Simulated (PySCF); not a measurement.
**From one method to the next for GaAt**

Starting from one script, swap the method and compare what comes out for GaAt.

Method: each script names its method and basis; program: PySCF 2.14.0.

3 further runs of the same task are left out: 1 for a known fault of the program, 2 that didn't finish.

## (1) Where the work starts

GaAt: 2 atoms, charge 0, spin multiplicity 1.

Bond lengths: Ga1–At2 2.630 Å.

## (2) The run that the others are compared with

File input.py:

```python
from pyscf import gto, dft

mol = gto.M(
    atom='Ga 0 0 0; At 0 0 2.63',
    basis='def2-svpd',
    ecp={'At': 'def2-svpd'},
    charge=0,
    spin=0,
    verbose=4,
)
mf = dft.UKS(mol, xc='bp86')
mf.kernel()
g = mf.nuc_grad_method()
g.grid_response = True
g.kernel()
mf.dip_moment()
print('orbital energies (hartree):', [e[max(0, n-3):n+3].round(4) for e, n in zip(mf.mo_energy, mol.nelec)])
```

The run is started by

```console
> OMP_NUM_THREADS=1 python input.py
```

What it wrote:

```text
PySCF version 2.14.0

[INPUT] verbose = 4
[INPUT] num. atoms = 2
[INPUT] num. electrons = 56
[INPUT] charge = 0
[INPUT] spin (= nelec alpha-beta = 2S) = 0
[INPUT] symmetry False subgroup None
[INPUT] Mole.unit = angstrom
[INPUT] Symbol           X                Y                Z      unit          X                Y                Z       unit  Magmom
[INPUT]  1 Ga     0.000000000000   0.000000000000   0.000000000000 AA    0.000000000000   0.000000000000   0.000000000000 Bohr   0.0
[INPUT]  2 At     0.000000000000   0.000000000000   2.630000000000 AA    0.000000000000   0.000000000000   4.969979707606 Bohr   0.0

nuclear repulsion = 155.93625036616
number of shells = 27
number of NR pGTOs = 150
number of NR cGTOs = 73
basis = def2-svpd
ecp = {'At': 'def2-svpd'}

******** <class 'pyscf.dft.uks.UKS'> ********
method = UKS
initial guess = minao
damping factor = 0
level_shift factor = 0
DIIS = <class 'pyscf.scf.diis.CDIIS'>
diis_start_cycle = 1
diis_space = 8
diis_damp = 0
SCF conv_tol = 1e-09
SCF conv_tol_grad = None
SCF max_cycles = 50
direct_scf = True
direct_scf_tol = 1e-13
number electrons alpha = 28  beta = 28
XC library pyscf.dft.libxc version 7.0.0
    S. Lehtola, C. Steigemann, M. J.T. Oliveira, and M. A.L. Marques.,  SoftwareX 7, 1–5 (2018)
XC functionals = bp86
    A. D. Becke.,  Phys. Rev. A 38, 3098 (1988)
    J. P. Perdew.,  Phys. Rev. B 33, 8822 (1986)
radial grids:
    Treutler-Ahlrichs [JCP 102, 346 (1995); DOI:10.1063/1.469408] (M4) radial grids

becke partition: Becke, JCP 88, 2547 (1988); DOI:10.1063/1.454033
pruning grids: <function nwchem_prune>
grids dens level: 3
symmetrized grids: False
atomic radii adjust function: <function treutler_atomic_radii_adjust>
small_rho_cutoff = 0
Set gradient conv threshold to 3.16228e-05
tot grids = 44912
init E= -2155.24840188242
[... the frontier-level lines of each cycle are left out ...]
cycle= 1 E= -2185.65885441524  delta_E= -30.4  |g|= 1.88  |ddm|= 9.61
cycle= 2 E= -2179.18232645082  delta_E= 6.48  |g|= 3.11  |ddm|= 9.12
cycle= 3 E= -2187.24830169623  delta_E= -8.07  |g|= 0.522  |ddm|= 6.64
cycle= 4 E= -2185.46543043554  delta_E= 1.78  |g|= 1.49  |ddm|= 2.78
cycle= 5 E= -2187.52604415345  delta_E= -2.06  |g|= 0.274  |ddm|=  1.7
cycle= 6 E= -2187.55615116424  delta_E= -0.0301  |g|= 0.155  |ddm|= 0.313
cycle= 7 E= -2187.58201095341  delta_E= -0.0259  |g|= 0.0349  |ddm|= 0.265
cycle= 8 E= -2187.58220024029  delta_E= -0.000189  |g|= 0.0206  |ddm|= 0.0549
cycle= 9 E= -2187.58260486941  delta_E= -0.000405  |g|= 0.0021  |ddm|= 0.0311
cycle= 10 E= -2187.58260966503  delta_E= -4.8e-06  |g|= 0.000201  |ddm|= 0.00607
cycle= 11 E= -2187.58260970664  delta_E= -4.16e-08  |g|= 3.97e-05  |ddm|= 0.000607
cycle= 12 E= -2187.5826097084  delta_E= -1.77e-09  |g|= 6.12e-06  |ddm|= 9.64e-05
cycle= 13 E= -2187.58260970845  delta_E= -4.05e-11  |g|= 5.77e-07  |ddm|= 1.2e-05
Extra cycle  E= -2187.58260970845  delta_E= -5.91e-12  |g|= 1.22e-06  |ddm|= 3.82e-06
converged SCF energy = -2187.58260970845  <S^2> = -2.1316282e-14  2S+1 = 1

******** <class 'pyscf.grad.uks.Gradients'> for <class 'pyscf.dft.uks.UKS'> ********
unit = Eh/Bohr
grid_response = True
--------------- UKS gradients ---------------
         x                y                z
0 Ga    -0.0000000000    -0.0000000000     0.0115635157
1 At     0.0000000000     0.0000000000    -0.0115635157
----------------------------------------------
Dipole moment(X, Y, Z, Debye): -0.00000, -0.00000, -1.90562
orbital energies (hartree): [array([-0.2344, -0.2344, -0.2245, -0.0995, -0.0995, -0.0361]), array([-0.2344, -0.2344, -0.2245, -0.0995, -0.0995, -0.0361])]
```

It took 7.6 s on 1 thread of Intel Xeon 6975P-C, shared host; peak memory 0.41 GiB.

It gives: E(SCF) = -2187.582610 Eh, 13 cycles, μ = 1.91 D, gradient on the second atom -0.0116 Eh/bohr.

The bond length is a typed value, not an optimised one.

## (3) Stability test

Edit 1 changes step after the SCF: gradient → stability.

input.py, as its differences from that of step 2:

```diff
@@ -12,5 +12,3 @@
 mf.kernel()
-g = mf.nuc_grad_method()
-g.grid_response = True
-g.kernel()
+mf.stability(internal=True, external=True)
 mf.dip_moment()
```

The run is started by

```console
> OMP_NUM_THREADS=1 python input.py
```

What it wrote:

```text
[... 51 set-up lines left out, the same as in an earlier log ...]
init E= -2155.24840188242
[... the frontier-level lines of each cycle are left out ...]
cycle= 1 E= -2185.65885441524  delta_E= -30.4  |g|= 1.88  |ddm|= 9.61
cycle= 2 E= -2179.18232645082  delta_E= 6.48  |g|= 3.11  |ddm|= 9.12
cycle= 3 E= -2187.24830169623  delta_E= -8.07  |g|= 0.522  |ddm|= 6.64
cycle= 4 E= -2185.46543043554  delta_E= 1.78  |g|= 1.49  |ddm|= 2.78
cycle= 5 E= -2187.52604415345  delta_E= -2.06  |g|= 0.274  |ddm|=  1.7
cycle= 6 E= -2187.55615116424  delta_E= -0.0301  |g|= 0.155  |ddm|= 0.313
cycle= 7 E= -2187.58201095341  delta_E= -0.0259  |g|= 0.0349  |ddm|= 0.265
cycle= 8 E= -2187.58220024029  delta_E= -0.000189  |g|= 0.0206  |ddm|= 0.0549
cycle= 9 E= -2187.58260486941  delta_E= -0.000405  |g|= 0.0021  |ddm|= 0.0311
cycle= 10 E= -2187.58260966503  delta_E= -4.8e-06  |g|= 0.000201  |ddm|= 0.00607
cycle= 11 E= -2187.58260970664  delta_E= -4.16e-08  |g|= 3.97e-05  |ddm|= 0.000607
cycle= 12 E= -2187.5826097084  delta_E= -1.77e-09  |g|= 6.12e-06  |ddm|= 9.64e-05
cycle= 13 E= -2187.58260970845  delta_E= -4.05e-11  |g|= 5.77e-07  |ddm|= 1.2e-05
Extra cycle  E= -2187.58260970845  delta_E= -5.91e-12  |g|= 1.22e-06  |ddm|= 3.82e-06
converged SCF energy = -2187.58260970845  <S^2> = -2.1316282e-14  2S+1 = 1
uhf_internal: lowest eigs of H = [0.17653154 0.17653391 0.22204574]
<class 'pyscf.dft.uks.UKS'> wavefunction is stable in the internal stability analysis
uhf_real2complex: lowest eigs of H = [0.12502332 0.12502332 0.12502332]
<class 'pyscf.dft.uks.UKS'> wavefunction is stable in the real -> complex stability analysis
uhf_external: lowest eigs of H = [0.07057056 0.07059097 0.09838483]
<class 'pyscf.dft.uks.UKS'> wavefunction is stable in the UHF/UKS -> GHF/GKS stability analysis
Dipole moment(X, Y, Z, Debye): -0.00000, -0.00000, -1.90562
orbital energies (hartree): [array([-0.2344, -0.2344, -0.2245, -0.0995, -0.0995, -0.0361]), array([-0.2344, -0.2344, -0.2245, -0.0995, -0.0995, -0.0361])]
```

Wall time 30 s (1 thread of Intel Xeon 6975P-C, shared host).

Result: E(SCF) = -2187.582610 Eh (no change), 13 cycles, μ = 1.91 D, internal stable; real -> complex stable; UHF/UKS -> GHF/GKS stable.

## (4) Pbesol

Edit 2 changes functional: bp86 → pbesol.

input.py, as its differences from that of step 2:

```diff
@@ -10,3 +10,3 @@
 )
-mf = dft.UKS(mol, xc='bp86')
+mf = dft.UKS(mol, xc='pbesol')
 mf.kernel()
```

The run is started by

```console
> OMP_NUM_THREADS=1 python input.py
```

What it wrote:

```text
[... 37 set-up lines left out, the same as in an earlier log ...]
XC functionals = pbesol
    J. P. Perdew, A. Ruzsinszky, G. I. Csonka, O. A. Vydrov, G. E. Scuseria, L. A. Constantin, X. Zhou, and K. Burke.,  Phys. Rev. Lett. 100, 136406 (2008)
    J. P. Perdew, A. Ruzsinszky, G. I. Csonka, O. A. Vydrov, G. E. Scuseria, L. A. Constantin, X. Zhou, and K. Burke.,  Phys. Rev. Lett. 100, 136406 (2008)
[... 11 set-up lines left out, the same as in an earlier log ...]
init E= -2152.88010318572
[... the frontier-level lines of each cycle are left out ...]
cycle= 1 E= -2183.25146276514  delta_E= -30.4  |g|= 1.92  |ddm|= 9.65
cycle= 2 E= -2176.61525110089  delta_E= 6.64  |g|= 3.17  |ddm|= 9.12
cycle= 3 E= -2184.84569007579  delta_E= -8.23  |g|= 0.535  |ddm|= 6.63
cycle= 4 E= -2182.99863384955  delta_E= 1.85  |g|= 1.51  |ddm|= 2.83
cycle= 5 E= -2185.14853393725  delta_E= -2.15  |g|= 0.275  |ddm|= 1.74
cycle= 6 E= -2185.18012040416  delta_E= -0.0316  |g|= 0.153  |ddm|= 0.335
cycle= 7 E= -2185.20537119954  delta_E= -0.0253  |g|= 0.0347  |ddm|= 0.27
cycle= 8 E= -2185.20545077643  delta_E= -7.96e-05  |g|= 0.0213  |ddm|= 0.0563
cycle= 9 E= -2185.20587689831  delta_E= -0.000426  |g|= 0.00219  |ddm|= 0.0315
cycle= 10 E= -2185.2058822956  delta_E= -5.4e-06  |g|= 0.000215  |ddm|= 0.00641
cycle= 11 E= -2185.20588233685  delta_E= -4.12e-08  |g|= 3.67e-05  |ddm|= 0.000529
cycle= 12 E= -2185.20588233849  delta_E= -1.64e-09  |g|= 2.06e-06  |ddm|= 8.42e-05
cycle= 13 E= -2185.2058823385  delta_E= -5.46e-12  |g|= 2.06e-07  |ddm|= 4.85e-06
Extra cycle  E= -2185.2058823385  delta_E=    0  |g|= 3.47e-07  |ddm|= 1.19e-06
converged SCF energy = -2185.2058823385  <S^2> = -2.1316282e-14  2S+1 = 1

******** <class 'pyscf.grad.uks.Gradients'> for <class 'pyscf.dft.uks.UKS'> ********
unit = Eh/Bohr
grid_response = True
--------------- UKS gradients ---------------
         x                y                z
0 Ga    -0.0000000000     0.0000000000     0.0065877596
1 At     0.0000000000    -0.0000000000    -0.0065877596
----------------------------------------------
Dipole moment(X, Y, Z, Debye): -0.00000,  0.00000, -1.85765
orbital energies (hartree): [array([-0.2314, -0.2314, -0.2207, -0.0955, -0.0955, -0.0325]), array([-0.2314, -0.2314, -0.2207, -0.0955, -0.0955, -0.0325])]
```

Wall time 7.4 s (1 thread of Intel Xeon 6975P-C, shared host).

This run: E(SCF) = -2185.205882 Eh, 13 cycles, μ = 1.86 D, gradient on the second atom -0.0066 Eh/bohr.

## (5) Hse06

Edit 3 changes functional: bp86 → hse06.

input.py, as its differences from that of step 2:

```diff
@@ -10,3 +10,3 @@
 )
-mf = dft.UKS(mol, xc='bp86')
+mf = dft.UKS(mol, xc='hse06')
 mf.kernel()
```

The run is started by

```console
> OMP_NUM_THREADS=1 python input.py
```

What it wrote:

```text
[... 37 set-up lines left out, the same as in an earlier log ...]
XC functionals = hse06
    J. Heyd, G. E. Scuseria, and M. Ernzerhof.,  J. Chem. Phys. 118, 8207 (2003)
    J. Heyd, G. E. Scuseria, and M. Ernzerhof.,  J. Chem. Phys. 124, 219906 (2006)
    A. V. Krukau, O. A. Vydrov, A. F. Izmaylov, and G. E. Scuseria.,  J. Chem. Phys. 125, 224106 (2006)
[... 11 set-up lines left out, the same as in an earlier log ...]
init E= -2154.35710299765
[... the frontier-level lines of each cycle are left out ...]
cycle= 1 E= -2185.22072306383  delta_E= -30.9  |g|= 1.73  |ddm|= 9.33
cycle= 2 E= -2180.68171800689  delta_E= 4.54  |g|= 2.45  |ddm|= 6.98
cycle= 3 E= -2186.45099211969  delta_E= -5.77  |g|= 0.614  |ddm|= 4.18
cycle= 4 E= -2186.6640713072  delta_E= -0.213  |g|= 0.566  |ddm|= 2.12
cycle= 5 E= -2186.89671788562  delta_E= -0.233  |g|= 0.0717  |ddm|= 0.728
cycle= 6 E= -2186.90224744727  delta_E= -0.00553  |g|= 0.0399  |ddm|= 0.259
cycle= 7 E= -2186.90339202605  delta_E= -0.00114  |g|= 0.0119  |ddm|= 0.0927
cycle= 8 E= -2186.90349131342  delta_E= -9.93e-05  |g|= 0.00168  |ddm|= 0.0176
cycle= 9 E= -2186.90349342907  delta_E= -2.12e-06  |g|= 0.000187  |ddm|= 0.00307
cycle= 10 E= -2186.90349345881  delta_E= -2.97e-08  |g|= 2.12e-05  |ddm|= 0.000518
cycle= 11 E= -2186.90349345911  delta_E= -3.02e-10  |g|= 3.83e-06  |ddm|= 5.63e-05
Extra cycle  E= -2186.90349345909  delta_E= 2.23e-11  |g|= 6.51e-06  |ddm|= 2.08e-05
converged SCF energy = -2186.90349345909  <S^2> = 1.6342483e-13  2S+1 = 1

******** <class 'pyscf.grad.uks.Gradients'> for <class 'pyscf.dft.uks.UKS'> ********
unit = Eh/Bohr
grid_response = True
--------------- UKS gradients ---------------
         x                y                z
0 Ga    -0.0000000000     0.0000000000     0.0090053680
1 At     0.0000000000    -0.0000000000    -0.0090053680
----------------------------------------------
Dipole moment(X, Y, Z, Debye): -0.00000, -0.00000, -2.01543
orbital energies (hartree): [array([-0.252 , -0.252 , -0.238 , -0.0847, -0.0847, -0.0234]), array([-0.252 , -0.252 , -0.238 , -0.0847, -0.0847, -0.0234])]
```

Run time: 16 s. Hardware: 1 thread of Intel Xeon 6975P-C, shared host.

Result: E(SCF) = -2186.903493 Eh, 11 cycles, μ = 2.02 D, gradient on the second atom -0.0090 Eh/bohr.

## (6) MP2 (UHF)

Edit 4 changes step after the SCF: gradient → mp2; SCF type: UKS → UHF; functional: bp86 → none (Hartree–Fock).

input.py, as its differences from that of step 2:

```diff
@@ -1,2 +1,2 @@
-from pyscf import gto, dft
+from pyscf import gto, scf, mp
 
@@ -10,7 +10,5 @@
 )
-mf = dft.UKS(mol, xc='bp86')
+mf = scf.UHF(mol)
 mf.kernel()
-g = mf.nuc_grad_method()
-g.grid_response = True
-g.kernel()
+mp.MP2(mf).kernel()
 mf.dip_moment()
```

The run is started by

```console
> OMP_NUM_THREADS=1 python input.py
```

What it wrote:

```text
[... 20 set-up lines left out, the same as in an earlier log ...]
******** <class 'pyscf.scf.uhf.UHF'> ********
method = UHF
[... 14 set-up lines left out, the same as in an earlier log ...]
init E= -2151.16844353156
[... the frontier-level lines of each cycle are left out ...]
cycle= 1 E= -2183.39673775813  delta_E= -32.2  |g|= 1.37  |ddm|=  8.6
cycle= 2 E= -2182.92195935251  delta_E= 0.475  |g|= 1.36  |ddm|=  4.6
cycle= 3 E= -2184.34535990303  delta_E= -1.42  |g|= 0.256  |ddm|= 2.15
cycle= 4 E= -2184.41140119523  delta_E= -0.066  |g|= 0.0753  |ddm|= 0.601
cycle= 5 E= -2184.41590877474  delta_E= -0.00451  |g|= 0.0285  |ddm|= 0.182
cycle= 6 E= -2184.41679644918  delta_E= -0.000888  |g|= 0.00867  |ddm|= 0.075
cycle= 7 E= -2184.41696098959  delta_E= -0.000165  |g|= 0.00303  |ddm|= 0.0332
cycle= 8 E= -2184.41698905349  delta_E= -2.81e-05  |g|= 0.000952  |ddm|= 0.0146
cycle= 9 E= -2184.41699193401  delta_E= -2.88e-06  |g|= 0.000207  |ddm|= 0.00462
cycle= 10 E= -2184.41699206106  delta_E= -1.27e-07  |g|= 3.8e-05  |ddm|= 0.00113
cycle= 11 E= -2184.41699206518  delta_E= -4.12e-09  |g|= 1.86e-05  |ddm|= 0.000179
cycle= 12 E= -2184.41699206681  delta_E= -1.62e-09  |g|= 1.02e-05  |ddm|= 0.000113
cycle= 13 E= -2184.41699206747  delta_E= -6.69e-10  |g|= 3.88e-06  |ddm|= 9.48e-05
Extra cycle  E= -2184.41699206751  delta_E= -3.96e-11  |g|= 2.69e-06  |ddm|= 1.32e-05
converged SCF energy = -2184.41699206751  <S^2> = 8.4218144e-10  2S+1 = 1

******** <class 'pyscf.mp.ump2.UMP2'> ********
nocc = (np.int64(28), np.int64(28)), nmo = (73, 73)
E(UMP2) = -2184.77111873801  E_corr = -0.354126670497437
E(SCS-UMP2) = -2184.74109923467  E_corr = -0.3241071671546
E_corr(same-spin) = -0.116359427818067
E_corr(oppo-spin) = -0.23776724267937
Dipole moment(X, Y, Z, Debye):  0.00000, -0.00000, -2.26023
orbital energies (hartree): [array([-0.3481, -0.3481, -0.318 ,  0.0236,  0.0236,  0.0578]), array([-0.3481, -0.3481, -0.318 ,  0.0236,  0.0236,  0.0578])]
```

Run time: 1.5 s. Hardware: 1 thread of Intel Xeon 6975P-C, shared host.

Result: E(SCF) = -2184.416992 Eh, 13 cycles, E(MP2) − E(SCF) = -0.35413 Eh, μ = 2.26 D (of the SCF density).

## (7) O3lyp

Edit 5 changes functional: bp86 → o3lyp.

input.py, as its differences from that of step 2:

```diff
@@ -10,3 +10,3 @@
 )
-mf = dft.UKS(mol, xc='bp86')
+mf = dft.UKS(mol, xc='o3lyp')
 mf.kernel()
```

The run is started by

```console
> OMP_NUM_THREADS=1 python input.py
```

What it wrote:

```text
[... 37 set-up lines left out, the same as in an earlier log ...]
XC functionals = o3lyp
    W.-M. Hoe, A. J. Cohen, and N. C. Handy.,  Chem. Phys. Lett. 341, 319–328 (2001)
    A. J. Cohen and N. C. Handy.,  Mol. Phys. 99, 607 (2001)
[... 11 set-up lines left out, the same as in an earlier log ...]
init E= -2155.3408861083
[... the frontier-level lines of each cycle are left out ...]
cycle= 1 E= -2186.0812696107  delta_E= -30.7  |g|= 1.74  |ddm|= 9.49
cycle= 2 E= -2181.10059336155  delta_E= 4.98  |g|=  2.6  |ddm|= 7.54
cycle= 3 E= -2187.38733698009  delta_E= -6.29  |g|= 0.584  |ddm|= 4.74
cycle= 4 E= -2187.27506280826  delta_E= 0.112  |g|= 0.83  |ddm|= 2.32
cycle= 5 E= -2187.80673583974  delta_E= -0.532  |g|= 0.0841  |ddm|= 1.03
cycle= 6 E= -2187.81384163886  delta_E= -0.00711  |g|= 0.0188  |ddm|= 0.203
cycle= 7 E= -2187.81416140211  delta_E= -0.00032  |g|= 0.00543  |ddm|= 0.048
cycle= 8 E= -2187.81418501296  delta_E= -2.36e-05  |g|= 0.000915  |ddm|= 0.0109
cycle= 9 E= -2187.8141851024  delta_E= -8.94e-08  |g|= 0.000677  |ddm|= 0.00241
cycle= 10 E= -2187.8141854581  delta_E= -3.56e-07  |g|= 3.56e-05  |ddm|= 0.00116
cycle= 11 E= -2187.81418545937  delta_E= -1.27e-09  |g|= 3.56e-06  |ddm|= 0.000104
cycle= 12 E= -2187.81418545938  delta_E= -1.14e-11  |g|= 7.35e-07  |ddm|= 1.5e-05
Extra cycle  E= -2187.81418545938  delta_E= 1.36e-12  |g|= 1.04e-06  |ddm|= 3.5e-06
converged SCF energy = -2187.81418545938  <S^2> = 4.2632564e-14  2S+1 = 1

******** <class 'pyscf.grad.uks.Gradients'> for <class 'pyscf.dft.uks.UKS'> ********
unit = Eh/Bohr
grid_response = True
--------------- UKS gradients ---------------
         x                y                z
0 Ga    -0.0000000000    -0.0000000000     0.0111422058
1 At     0.0000000000     0.0000000000    -0.0111422058
----------------------------------------------
Dipole moment(X, Y, Z, Debye): -0.00000, -0.00000, -1.95169
orbital energies (hartree): [array([-0.2416, -0.2416, -0.2295, -0.0778, -0.0778, -0.0216]), array([-0.2416, -0.2416, -0.2295, -0.0778, -0.0778, -0.0216])]
```

Run time: 7.8 s. Hardware: 1 thread of Intel Xeon 6975P-C, shared host.

Outcome: E(SCF) = -2187.814185 Eh, 12 cycles, μ = 1.95 D, gradient on the second atom -0.0111 Eh/bohr.

## (8) Mn15l

Edit 6 changes functional: bp86 → mn15l.

input.py, as its differences from that of step 2:

```diff
@@ -10,3 +10,3 @@
 )
-mf = dft.UKS(mol, xc='bp86')
+mf = dft.UKS(mol, xc='mn15l')
 mf.kernel()
```

The run is started by

```console
> OMP_NUM_THREADS=1 python input.py
```

What it wrote:

```text
[... 37 set-up lines left out, the same as in an earlier log ...]
XC functionals = mn15l
    H. S. Yu, X. He, and D. G. Truhlar.,  J. Chem. Theory Comput. 12, 1280-1293 (2016)
    H. S. Yu, X. He, and D. G. Truhlar.,  J. Chem. Theory Comput. 12, 1280-1293 (2016)
[... 11 set-up lines left out, the same as in an earlier log ...]
init E= -2153.80406751732
[... the frontier-level lines of each cycle are left out ...]
cycle= 1 E= -2184.62036126161  delta_E= -30.8  |g|= 1.72  |ddm|= 9.22
cycle= 2 E= -2179.62196263471  delta_E=    5  |g|= 2.71  |ddm|= 7.61
cycle= 3 E= -2186.03946109148  delta_E= -6.42  |g|= 0.51  |ddm|= 5.23
cycle= 4 E= -2185.36921467686  delta_E= 0.67  |g|= 1.08  |ddm|= 2.37
cycle= 5 E= -2186.33896868932  delta_E= -0.97  |g|= 0.171  |ddm|= 1.23
cycle= 6 E= -2186.3567311981  delta_E= -0.0178  |g|= 0.0766  |ddm|= 0.202
cycle= 7 E= -2186.36287479871  delta_E= -0.00614  |g|= 0.0162  |ddm|= 0.147
cycle= 8 E= -2186.36294175866  delta_E= -6.7e-05  |g|= 0.0048  |ddm|= 0.0276
cycle= 9 E= -2186.3629640645  delta_E= -2.23e-05  |g|= 0.000381  |ddm|= 0.0101
cycle= 10 E= -2186.362964163  delta_E= -9.85e-08  |g|= 0.000187  |ddm|= 0.00162
cycle= 11 E= -2186.36296420347  delta_E= -4.05e-08  |g|= 1.65e-05  |ddm|= 0.000648
cycle= 12 E= -2186.36296420374  delta_E= -2.67e-10  |g|= 2.6e-06  |ddm|= 7.39e-05
Extra cycle  E= -2186.36296420373  delta_E= 1.5e-11  |g|= 4.17e-06  |ddm|= 1.51e-05
converged SCF energy = -2186.36296420373  <S^2> = 1.1368684e-13  2S+1 = 1

******** <class 'pyscf.grad.uks.Gradients'> for <class 'pyscf.dft.uks.UKS'> ********
unit = Eh/Bohr
grid_response = True
--------------- UKS gradients ---------------
         x                y                z
0 Ga    -0.0000000000     0.0000000000     0.0125226280
1 At     0.0000000000    -0.0000000000    -0.0125226280
----------------------------------------------
Dipole moment(X, Y, Z, Debye):  0.00000,  0.00000, -1.65724
orbital energies (hartree): [array([-0.2404, -0.2404, -0.223 , -0.0954, -0.0954, -0.0308]), array([-0.2404, -0.2404, -0.223 , -0.0954, -0.0954, -0.0308])]
```

It took 9.6 s on 1 thread of Intel Xeon 6975P-C, shared host.

Outcome: E(SCF) = -2186.362964 Eh, 12 cycles, μ = 1.66 D, gradient on the second atom -0.0125 Eh/bohr.

## (9) Comparison

| run | E(SCF) (hartree) | from base (eV) | cycles | gap (eV) | SCF dipole (D) | after the SCF |
| --- | --- | --- | --- | --- | --- | --- |
| base | -2187.582610 | 0 | 13 | 3.40 | 1.91 | n/a |
| stability test | -2187.582610 | 0.0000 | 13 | 3.40 | 1.91 | stable |
| pbesol | -2185.205882 | not comparable | 13 | 3.41 | 1.86 | n/a |
| hse06 | -2186.903493 | not comparable | 11 | 4.17 | 2.02 | n/a |
| MP2 (UHF) | -2184.416992 | not comparable | 13 | 9.30 | 2.26 | MP2 correlation -9.636 eV |
| o3lyp | -2187.814185 | not comparable | 12 | 4.13 | 1.95 | n/a |
| mn15l | -2186.362964 | not comparable | 12 | 3.47 | 1.66 | n/a |

Wall time on 1 thread of Intel Xeon 6975P-C, shared host, start-up included: base 7.6 s; stability test 30 s; pbesol 7.4 s; hse06 16 s; MP2 (UHF) 1.5 s; o3lyp 7.8 s; mn15l 9.6 s.

What this shows: The gap between the frontier levels is 3.4 eV with bp86 (0 % exact exchange) and 4.1 eV with o3lyp (12 %). A lower total energy from another functional means nothing by itself. The dearest run is “stability test”, at 30 s against 7.6 s.
